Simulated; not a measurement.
# GaPO4: relaxation and properties, part 4 of 4

This session takes GaPO4 and sets out to relax cell and atoms and compute bands, density of states and charges.

DFT PBE, scalar-relativistic, plane waves, PAW. Earlier steps stand in the parts before.

**6. Bands, states and charges**

File input.yaml:

```yaml
crystal:
  lattice:
    - [5.0094208309, 0.0, 0.0]
    - [-2.5047104154, 4.3382856978, 0.0]
    - [0.0, 0.0, 11.2567461387]
  atoms:
    - { symbol: Ga, position: [0.4607654871, 0.0, 0.3333333333] }
    - { symbol: Ga, position: [0.0, 0.4607654871, 0.6666666667] }
    - { symbol: Ga, position: [0.5392345129, 0.5392345129, 0.0] }
    - { symbol: P, position: [0.4621803334, 0.0, 0.8333333333] }
    - { symbol: P, position: [0.0, 0.4621803334, 0.1666666667] }
    - { symbol: P, position: [0.5378196666, 0.5378196666, 0.5] }
    - { symbol: O, position: [0.4072677987, 0.3113886068, 0.3938292744] }
    - { symbol: O, position: [0.6886113932, 0.0958791919, 0.7271626077] }
    - { symbol: O, position: [0.9041208081, 0.5927322013, 0.060495941] }
    - { symbol: O, position: [0.3113886068, 0.4072677987, 0.6061707256] }
    - { symbol: O, position: [0.0958791919, 0.6886113932, 0.2728373923] }
    - { symbol: O, position: [0.5927322013, 0.9041208081, 0.939504059] }
    - { symbol: O, position: [0.4122379348, 0.2675058878, 0.8736696073] }
    - { symbol: O, position: [0.7324941122, 0.1447320469, 0.2070029407] }
    - { symbol: O, position: [0.8552679531, 0.5877620652, 0.540336274] }
    - { symbol: O, position: [0.2675058878, 0.4122379348, 0.1263303927] }
    - { symbol: O, position: [0.1447320469, 0.7324941122, 0.7929970593] }
    - { symbol: O, position: [0.5877620652, 0.8552679531, 0.459663726] }
basis:
  ecutwfc: 420
kpoints:
  mp_grid: { grid: [6, 6, 2] }
  band_path:
    path:
      - [[0.0, 0.0, 0.0], [0.5, 0.0, 0.0], [0.33333333, 0.33333333, 0.0], [0.0, 0.0, 0.0], [0.0, 0.0, 0.5], [0.5, 0.0, 0.5], [0.33333333, 0.33333333, 0.5], [0.0, 0.0, 0.5]]
      - [[0.5, 0.0, 0.5], [0.5, 0.0, 0.0]]
      - [[0.33333333, 0.33333333, 0.5], [0.33333333, 0.33333333, 0.0]]
    npoints: 10
hamiltonian:
  xc: pbe
scf:
  occupations: { method: gaussian, width: 0.02 }
  n_extra_bands: 45
output:
  forces: true
  stress: true
  eigenvalues: true
  populations: true
  dos: { projected: true, de: 0.02, nscf_kmesh: { grid: [9, 9, 3] } }
  bader: false
  write_density: true
  write_potential: true
  elf: true
  volumetric_format: npy
```

The run is started by

```sh
> dft run input.yaml --threads 4 --pin off --max-ram 10240MiB --backend cpu --events-out ev --progress --plain --runs-dir out
```

Standard output:

```text
Warning: RAYON_NUM_THREADS=4 ignored (pool sized by the plan → 4); use --threads N
scf.n_extra_bands = 45 over 63 filled bands (N_el = 126.0): the run solves 108 bands
Engine: dft, aarch64-unknown-linux-gnu
Pseudopotentials: kind: paw
Pseudopotential: Ga, paw, valence charge 13, recommended cutoff 420 eV (normal), Ga.paw
Pseudopotential: P, paw, valence charge 5, recommended cutoff 420 eV (normal), P.paw
Pseudopotential: O, paw, valence charge 6, recommended cutoff 420 eV (normal), O.paw
Functional definition: PBE
  parameter kappa = 0.804
  parameter beta = 0.06672455060314922
  exchange = pbe_x(kappa = kappa, mu = beta*pi^2/3)
  correlation = pbe_c(beta = beta)
Crystal: 18 atoms, lattice volume = 244.635 Å³
Basis set: ecut = 420 eV, 4831 PW (Γ), exchange–correlation on 72×72×160 points (8 copies of the dense FFT grid, shifted against one another)
Bands: 108, of which v1, the nominal top of the filled ones, is band 63 counted from 1 (62 counted from 0)
Symmetry: 6 space group operations
Space group: P3121 (ITA 152), of the structure as read, at distance tolerance 6.3e-5 Å
k-points: 14 of 72 (time reversal used)
Non-local potential: Ga, projectors of the file, l = 0: 2, l = 1: 2, l = 2: 3, l = 3: 1
Non-local potential: P, projectors of the file, l = 0: 2, l = 1: 2, l = 2: 2
Non-local potential: O, projectors of the file, l = 0: 2, l = 1: 2, l = 2: 1
PAW form: soft (Blöchl's): semilocal exchange-correlation on the pseudo side does not see the compensation charge
PAW one-centre angular grid: Ga, 590 points (default); XC on 64 Gauss nodes
PAW one-centre angular grid: P, 110 points (default); XC on 64 Gauss nodes
PAW one-centre angular grid: O, 110 points (default); XC on 64 Gauss nodes
Initial density: superposition of atomic densities (neutral atoms: chi_scale 0, normalization atom), corrected by the library's trained network
Initial wavefunctions: pseudopotential atomic-orbital guess
Functional: x = pbe(κ = 0.804, μ = 0.2195149727645171), c = pbe(β = 0.06672455060314922)
SCF iter   1: F=—  HF=-20433.405417 eV  |F-HF|=—  |Δ(HF+E_count)|=         —  Δρ=1.42e-3  dr2=2.81e-3  ethr=1.77e-3  ⟨swp⟩=7.9  Hψ=8759  notcnv=0  defer=74
preconditioner: auto → Resta (q_TF=auto, 2.443 Å⁻¹)  ε∞=2.7  [insulator: Δε(μ)=4.414 eV  Ē_g=20.697 eV  σ=0.020 eV  W_gap=1.00  n_scr=50 (ndim 8)  ℏωp=26.6 eV  f_vac=0.176  D(μ)=0.00/eV (n_scr^D=0)  ε∞_Penn≈2.7]
SCF iter   2: F=—  HF=-20433.407843 eV  |F-HF|=—  |Δ(HF+E_count)|=   2.43e-3  Δρ=6.60e-4  dr2=3.53e-4  ethr=2.23e-6  ⟨swp⟩=3.0  Hψ=3063  notcnv=0  defer=550
SCF iter   3: F=—  HF=-20433.408893 eV  |F-HF|=—  |Δ(HF+E_count)|=   1.05e-3  Δρ=3.40e-4  dr2=9.27e-5  ethr=2.80e-7  ⟨swp⟩=2.0  Hψ=1579  notcnv=0  defer=550
SCF iter   4: F=—  HF=-20433.409128 eV  |F-HF|=—  |Δ(HF+E_count)|=   2.35e-4  Δρ=7.59e-5  dr2=9.05e-6  ethr=7.36e-8  ⟨swp⟩=2.0  Hψ=1843  notcnv=0  defer=550
SCF iter   5: F=—  HF=-20433.409126 eV  |F-HF|=—  |Δ(HF+E_count)|=   1.67e-6  Δρ=2.56e-5  dr2=1.46e-6  ethr=7.19e-9  ⟨swp⟩=2.0  Hψ=1685  notcnv=0  defer=550
SCF iter   6: F=—  HF=-20433.409128 eV  |F-HF|=—  |Δ(HF+E_count)|=   1.48e-6  Δρ=1.21e-5  dr2=2.63e-7  ethr=1.16e-9  ⟨swp⟩=2.1  Hψ=1596  notcnv=0  defer=550
SCF iter   7: F=-20433.409128 eV  HF=-20433.409128 eV  |F-HF|=2.08e-9  |Δ(HF+E_count)|=   3.35e-9  Δρ=2.94e-6  dr2=2.41e-8  ethr=7.94e-11  ⟨swp⟩=17.1  Hψ=12710  notcnv=0
SCF 1 converged in 7 iterations: F = -20433.409128 eV  dr2 = 2.41e-8
NSCF: frozen V_eff on 93 k-points
NSCF: frozen V_eff on 31 k-points
SCF converged after 7 iterations
Free energy (F): -20433.409128 eV
Harris-Foulkes:  -20433.409128 eV  (|F-HF|=2.08e-9)
Internal energy: -20433.409128 eV  (E = F + TS)
E sigma→0 (E₀):  -20433.409128 eV
Fermi energy:    4.936411 eV
--- Per-component energies (eV) ---
  E_band       = -690.076409
  E_kinetic    = 2701.329930
  E_local      = -12907.574161  (includes V_loc(G=0)·N_el)
  E_nonlocal   = 1968.439324
  E_hartree    = 5386.576403
  E_xc         = -1273.775068
  E_vxc        = -1482.721363  (∫ρ·V_xc dr)
  E_paw        = -9607.454987  (= ΣΔE_a)
  E_vpaw       = -1742.739420  (= ΣTr[D̂ρ^β])
  E_aug_tail   = 0.029567  (compensation charges beyond the density's cutoff)
  E_ewald      = -6700.980136
  E_smearing   = -0.000000  (= −TS)
  E_closure    = 0.000000  (closes the sum)
  Σ components = -20433.409128   (vs F -20433.409128, Δ=0.00e0)
--- Forces (eV/Å), atoms counted from 1 ---
  atom   1  Ga    -0.00038655     0.00000000    -0.00000000
  atom   2  Ga     0.00019328    -0.00033477    -0.00000000
  atom   3  Ga     0.00019328     0.00033477    -0.00000000
  atom   4  P      0.00169341    -0.00000000     0.00000000
  atom   5  P     -0.00084670     0.00146654     0.00000000
  atom   6  P     -0.00084670    -0.00146654    -0.00000000
  atom   7  O      0.00074100    -0.00064404     0.00030415
  atom   8  O      0.00018726     0.00096374     0.00030415
  atom   9  O     -0.00092825    -0.00031970     0.00030415
  atom  10  O     -0.00092825     0.00031970    -0.00030415
  atom  11  O      0.00074100     0.00064404    -0.00030415
  atom  12  O      0.00018726    -0.00096374    -0.00030415
  atom  13  O     -0.00042384     0.00121922     0.00099156
  atom  14  O     -0.00084396    -0.00097666     0.00099156
  atom  15  O      0.00126779    -0.00024256     0.00099156
  atom  16  O      0.00126779     0.00024256    -0.00099156
  atom  17  O     -0.00042384    -0.00121922    -0.00099156
  atom  18  O     -0.00084396     0.00097666    -0.00099156
  max |Σ_I F_I| component: 2.34e-16 eV/Å
--- Stress (GPa, compression-positive) ---
        0.007872       0.000000       0.000000
        0.000000       0.007872      -0.000000
        0.000000      -0.000000       0.008650
  P = ⅓ Tr σ = 0.0081 GPa (0.081 kbar)
--- Band table (eV; the first three rows and the last of 14) ---
  k-point 0: bands = ["-17.4179", "-17.2463", "-17.2463", "-15.1204", "-15.1204", "-14.9243", "-14.8957", "-14.8957", "-14.8775", "-14.8540", "-14.8540", "-14.8169", "-10.0524", "-10.0524", "-9.8978", "-9.8894", "-9.8894", "-9.8760", "-9.8760", "-9.8750", "-9.8734", "-9.8690", "-9.8690", "-9.8327", "-9.8204", "-9.7823", "-9.7823", "-6.5103", "-5.4191", "-5.4191", "-3.4059", "-3.4059", "-2.6638", "-2.5661", "-2.5661", "-2.2981", "-2.2981", "-2.2889", "-1.9481", "-0.0486", "-0.0486", "0.1268", "0.1268", "0.2500", "0.3588", "0.4633", "0.7971", "0.7971", "1.0393", "1.0393", "1.3261", "1.4494", "1.5259", "1.5259", "1.7169", "1.8572", "1.8760", "1.8760", "2.3138", "2.3138", "2.5970", "2.6110", "2.6110", "7.1440", "8.7955", "8.7955", "11.1163", "11.1163", "11.5403", "11.8796", "11.8796", "12.0168", "12.0168", "12.7877", "13.0815", "13.4340", "13.5059", "13.5059", "13.7927", "13.7927", "13.9056", "14.0442", "14.3824", "14.3824", "14.9366", "14.9366", "15.0022", "15.0441", "15.6161", "15.6161", "16.6200", "16.8912", "16.8912", "17.1058", "17.4880", "17.4880", "17.6550", "18.0860", "18.0860", "18.8437", "19.3556", "19.3556", "19.6101", "20.3471", "20.3471", "20.4652", "20.4652", "20.8920"]
  k-point 1: bands = ["-17.3641", "-17.3641", "-17.1811", "-15.1960", "-14.9844", "-14.9844", "-14.8993", "-14.8844", "-14.8844", "-14.8670", "-14.8301", "-14.8301", "-10.1114", "-9.9202", "-9.9202", "-9.8952", "-9.8952", "-9.8861", "-9.8760", "-9.8760", "-9.8750", "-9.8698", "-9.8661", "-9.8661", "-9.8052", "-9.8052", "-9.7720", "-6.2014", "-6.2014", "-4.6395", "-4.0955", "-2.8578", "-2.8578", "-2.5985", "-2.4254", "-2.3885", "-2.3885", "-2.0687", "-2.0687", "-0.2791", "-0.0165", "0.2318", "0.2318", "0.3112", "0.3112", "0.6595", "0.6595", "0.8213", "1.0668", "1.0668", "1.3673", "1.4085", "1.4104", "1.4104", "1.8041", "1.8041", "1.8911", "1.9948", "1.9948", "2.5517", "2.5774", "2.5774", "2.6335", "7.6837", "7.6837", "9.4708", "10.9086", "11.3489", "11.5345", "11.5345", "11.6123", "12.5789", "12.5789", "12.7002", "12.7002", "13.1850", "13.1850", "13.6650", "13.7934", "13.7934", "13.8865", "14.2679", "14.4551", "14.4551", "14.9024", "14.9024", "15.1183", "15.1183", "15.1277", "16.1125", "16.6096", "16.6096", "16.9268", "17.1308", "17.3716", "17.3716", "17.7582", "17.7582", "18.7077", "19.1355", "19.1355", "19.4918", "19.9166", "19.9251", "19.9251", "20.5730", "20.5730", "20.8032"]
  k-point 2: bands = ["-17.3816", "-17.2346", "-17.2261", "-15.1283", "-15.1090", "-14.9316", "-14.9222", "-14.9082", "-14.8919", "-14.8862", "-14.8611", "-14.8307", "-10.0779", "-10.0553", "-9.9244", "-9.8965", "-9.8941", "-9.8879", "-9.8830", "-9.8778", "-9.8734", "-9.8653", "-9.8625", "-9.8373", "-9.8230", "-9.8030", "-9.7867", "-6.2887", "-5.4316", "-5.2328", "-3.5969", "-3.4213", "-2.6248", "-2.5326", "-2.4711", "-2.4102", "-2.2930", "-2.1818", "-1.9480", "-0.1663", "-0.0998", "0.0014", "0.0857", "0.2676", "0.3383", "0.4920", "0.7935", "0.8187", "1.0122", "1.0676", "1.2177", "1.3478", "1.3927", "1.4523", "1.7981", "1.9543", "1.9849", "2.0116", "2.2747", "2.3175", "2.5734", "2.6052", "2.6553", "7.5265", "8.8334", "8.9550", "11.0285", "11.1412", "11.4972", "11.7364", "11.7777", "12.0659", "12.1708", "12.7484", "13.0259", "13.3787", "13.3818", "13.5322", "13.6701", "13.8789", "13.9388", "14.0576", "14.1708", "14.3619", "14.7292", "14.7665", "15.0079", "15.0958", "15.5570", "15.7547", "16.7392", "16.8648", "17.1054", "17.2667", "17.4791", "17.5283", "17.9350", "18.0556", "18.3191", "18.9309", "19.2847", "19.5203", "19.5760", "20.1021", "20.2145", "20.3789", "20.6521", "20.7376"]
  k-point 13: bands = ["-17.2022", "-17.1921", "-17.1921", "-15.1690", "-15.0892", "-15.0892", "-14.9574", "-14.9574", "-14.9067", "-14.9067", "-14.9048", "-14.8922", "-10.1445", "-10.0813", "-10.0813", "-9.9038", "-9.9038", "-9.8878", "-9.8814", "-9.8806", "-9.8806", "-9.8728", "-9.8638", "-9.8638", "-9.8301", "-9.8301", "-9.7887", "-5.3055", "-5.3055", "-4.4554", "-4.0934", "-3.6329", "-3.6329", "-2.4008", "-2.3130", "-2.1829", "-2.1829", "-1.8626", "-1.8626", "-0.2142", "-0.2142", "-0.1742", "0.0466", "0.0466", "0.1730", "0.5454", "0.5454", "0.6413", "0.8751", "0.9816", "0.9816", "1.2172", "1.2172", "1.3521", "1.9612", "1.9612", "2.2120", "2.3384", "2.4450", "2.4450", "2.5923", "2.6330", "2.6330", "8.9882", "8.9882", "9.3692", "11.1051", "11.1051", "11.2205", "11.6185", "12.2759", "12.2759", "12.2848", "12.5121", "12.5121", "12.8941", "13.2144", "13.3203", "13.3203", "13.5794", "13.5794", "13.9432", "13.9432", "14.0013", "14.5501", "14.9193", "14.9193", "15.4119", "15.4119", "16.1766", "16.3861", "16.8994", "16.8994", "17.9374", "17.9374", "17.9557", "18.2091", "18.2091", "18.4351", "19.5200", "19.5200", "19.5421", "19.6256", "19.6711", "19.6711", "20.0304", "20.0304", "20.6571"]
--- Löwdin populations: 18 sites ---
  site symbol       q [e]
     0     Ga     11.8392
     1     Ga     11.8392
     2     Ga     11.8392
     3      P      2.7916
     4      P      2.7916
     5      P      2.7916
     6      O      6.7291
     7      O      6.7291
     8      O      6.7291
     9      O      6.7291
    10      O      6.7291
    11      O      6.7291
    12      O      6.7278
    13      O      6.7278
    14      O      6.7278
    15      O      6.7278
    16      O      6.7278
    17      O      6.7278
  spilling = 0.010842 (of n_electrons = 126.000000)
```

Wall time 81 s (4 threads of Arm Neoverse V2, shared host); peak memory 1.8 GiB.

Site by site:

```tsv
atom	Löwdin electrons
Ga1	11.84
Ga2	11.84
Ga3	11.84
P4	2.79
P5	2.79
P6	2.79
O7	6.73
O8	6.73
O9	6.73
O10	6.73
O11	6.73
O12	6.73
O13	6.73
O14	6.73
O15	6.73
O16	6.73
O17	6.73
O18	6.73
```

The Löwdin counts miss 1.37 of the 126 electrons, which the atomic orbitals do not span, so they are no charges.

From bands.tsv, the levels nearest the gap at the path's corners, in eV from the valence-band top:

```
point  band 60  band 61  band 62  band 63  band 64  band 65  band 66  band 67
    Γ    -0.42    -0.13    -0.12    -0.12     4.42     6.07     6.07     8.39
    M    -0.29    -0.19    -0.03    -0.01     6.11     6.14     6.54     8.02
    K    -0.29    -0.15    -0.15     0.00     6.20     6.48     6.48     8.34
    Γ    -0.42    -0.13    -0.12    -0.12     4.42     6.07     6.07     8.39
    A    -0.18    -0.15    -0.15    -0.09     4.96     4.96     6.74     8.18
    L    -0.26    -0.18    -0.05    -0.03     6.07     6.17     6.56     7.99
    H    -0.28    -0.14    -0.09    -0.09     6.26     6.26     6.64     8.38
    A    -0.18    -0.15    -0.15    -0.09     4.96     4.96     6.74     8.18
    L    -0.26    -0.18    -0.05    -0.03     6.07     6.17     6.56     7.99
    M    -0.29    -0.19    -0.03    -0.01     6.11     6.14     6.54     8.02
    H    -0.28    -0.14    -0.09    -0.09     6.26     6.26     6.64     8.38
    K    -0.29    -0.15    -0.15     0.00     6.20     6.48     6.48     8.34
```

Highest filled and lowest empty level along the path:

```
distance (1/Å)  highest filled (eV)  lowest empty (eV)
          0.00                -0.12               4.42
          0.29                -0.06               4.95
          0.58                -0.02               5.89
          0.81                -0.01               6.12
          0.97                 0.00               6.18
          1.14                 0.00               6.20
          1.48                -0.03               5.68
          1.81                -0.09               4.61
          2.03                -0.10               4.44
          2.15                -0.09               4.62
          2.26                -0.09               4.96
          2.55                -0.07               5.33
          2.84                -0.04               5.94
          3.07                -0.04               6.09
          3.23                -0.06               6.19
          3.40                -0.09               6.26
          3.73                -0.05               5.85
          4.07                -0.09               5.09
          4.26                -0.03               6.07
          4.38                -0.02               6.09
          4.49                -0.01               6.11
          4.57                -0.06               6.24
          4.68                -0.02               6.21
          4.79                 0.00               6.20
```

States per cell in windows of 1 eV, from dos.tsv and pdos.tsv (zero at the valence-band top):

```csv
from,to,total,Ga 4s,Ga 4p,P 3p,O 2s,O 2p
-7,-6,3.82,0.48,0.14,0.34,0.21,2.43
-6,-5,7.46,0.13,0.60,1.00,0.39,5.05
-5,-4,6.48,0.01,0.45,0.92,0.35,4.51
-4,-3,2.00,0.03,0.10,0.14,0.12,1.55
-3,-2,14.00,0.11,0.54,0.43,0.50,11.98
-2,-1,14.04,0.02,0.13,0.26,0.14,13.01
-1,0,17.44,0.05,0.17,0.03,0.17,16.76
0,1,0.52,0.00,0.00,0.00,0.00,0.51
1,2,0.00,0.00,0.00,0.00,0.00,0.00
2,3,0.00,0.00,0.00,0.00,0.00,0.00
3,4,0.00,0.00,0.00,0.00,0.00,0.00
4,5,0.23,0.10,0.01,0.00,0.05,0.03
5,6,1.78,0.79,0.13,0.07,0.33,0.29
6,7,4.00,1.97,0.11,0.33,0.60,0.74
7,8,0.09,0.00,0.05,0.00,0.02,0.01
8,9,7.19,0.15,3.36,0.89,0.98,0.66
9,10,9.01,0.06,3.49,1.93,0.92,1.06
```

Below -7 eV lie 60 or so more states.

Density in a lattice plane of the grid's cell (edges 5.01 and 11.26 Å, at 0.000 of the third edge), which holds Ga and P.

Ten even steps from ' ' (0.00 e/Å³) to '@' (23.17 e/Å³):
```
            ....    
                    
                    
                    
            ..      
            ..      
                    
                    
                    
                    
                    
                    
        **@@        
        ::--        
                    
                    
                    
                    
                    
                    
```
Columns run along the first of these edges and rows up along the second, over one cell in 10 and 20 even steps from the bottom left corner. Atoms in the plane (fractional): Ga at (0.46, 0.33), P at (0.46, 0.83).

ELF in the same plane.

Ten even steps from ' ' (0.00) to '@' (0.87):
```
    ......##@@@@@@::
    ::==--##@@@@##..
    ..--    ++--..  
    ..==..::##++::  
    ::----%%%%@@%%::
        ..%%@@@@%%::
          ++%%##--  
                    
          ..====..  
          ++@@@@##..
          ==%%@@%%::
    ........==##++..
      ..    ....    
      ..    ..::..  
    ......::**%%##..
          ++@@@@%%::
          ==%%@@**  
            ....    
            ....    
        ..##@@@@**  
```
Columns run along the first of these edges and rows up along the second, over one cell in 10 and 20 even steps from the bottom left corner. Atoms in the plane (fractional): Ga at (0.46, 0.33), P at (0.46, 0.83).

Both are smooth fields of the valence electrons: close to the nuclei they are not physical.

The highest ELF values outside the cores: 0.88 beside O, off the lines to its neighbours, 0.6 Å from O; 0.85 on the O–P line, 0.7 Å from O.

**7. Results**

What follows sums up all 4 parts. Changes of volume or cell count from the first structure of part 1.

| quantity | value |
| --- | --- |
| relaxed cell | a = 5.009 Å, b = 5.009 Å, c = 11.257 Å, α = 90.00°, β = 90.00°, γ = 120.00° |
| space group (0.01 Å) | P3_121 (No. 152) |
| volume | 13.59 Å³/atom |
| formation energy (elements from runs with the same settings, not shown) | -2.09 eV/atom |
| gap | 4.42 eV, indirect on the path |
| step 5, run with xc revpbe, pseudopotentials.kind nc, ecutwfc left out (against step 4) | converged; the pressure goes from 0.0 to 2.0 GPa; the gap on the mesh goes from 4.42 to 4.59 eV |

In words: The relaxed volume is 6.7 % larger than at the start. Of the projected weight, the top eV of the valence band is O 2p (97 %), and the lowest eV of the conduction band Ga 4s (46 %) and O 2s (21 %).

The gaps are Kohn-Sham values of a semilocal functional, not quasiparticle or optical gaps. Such gaps usually fall short of the measured ones.
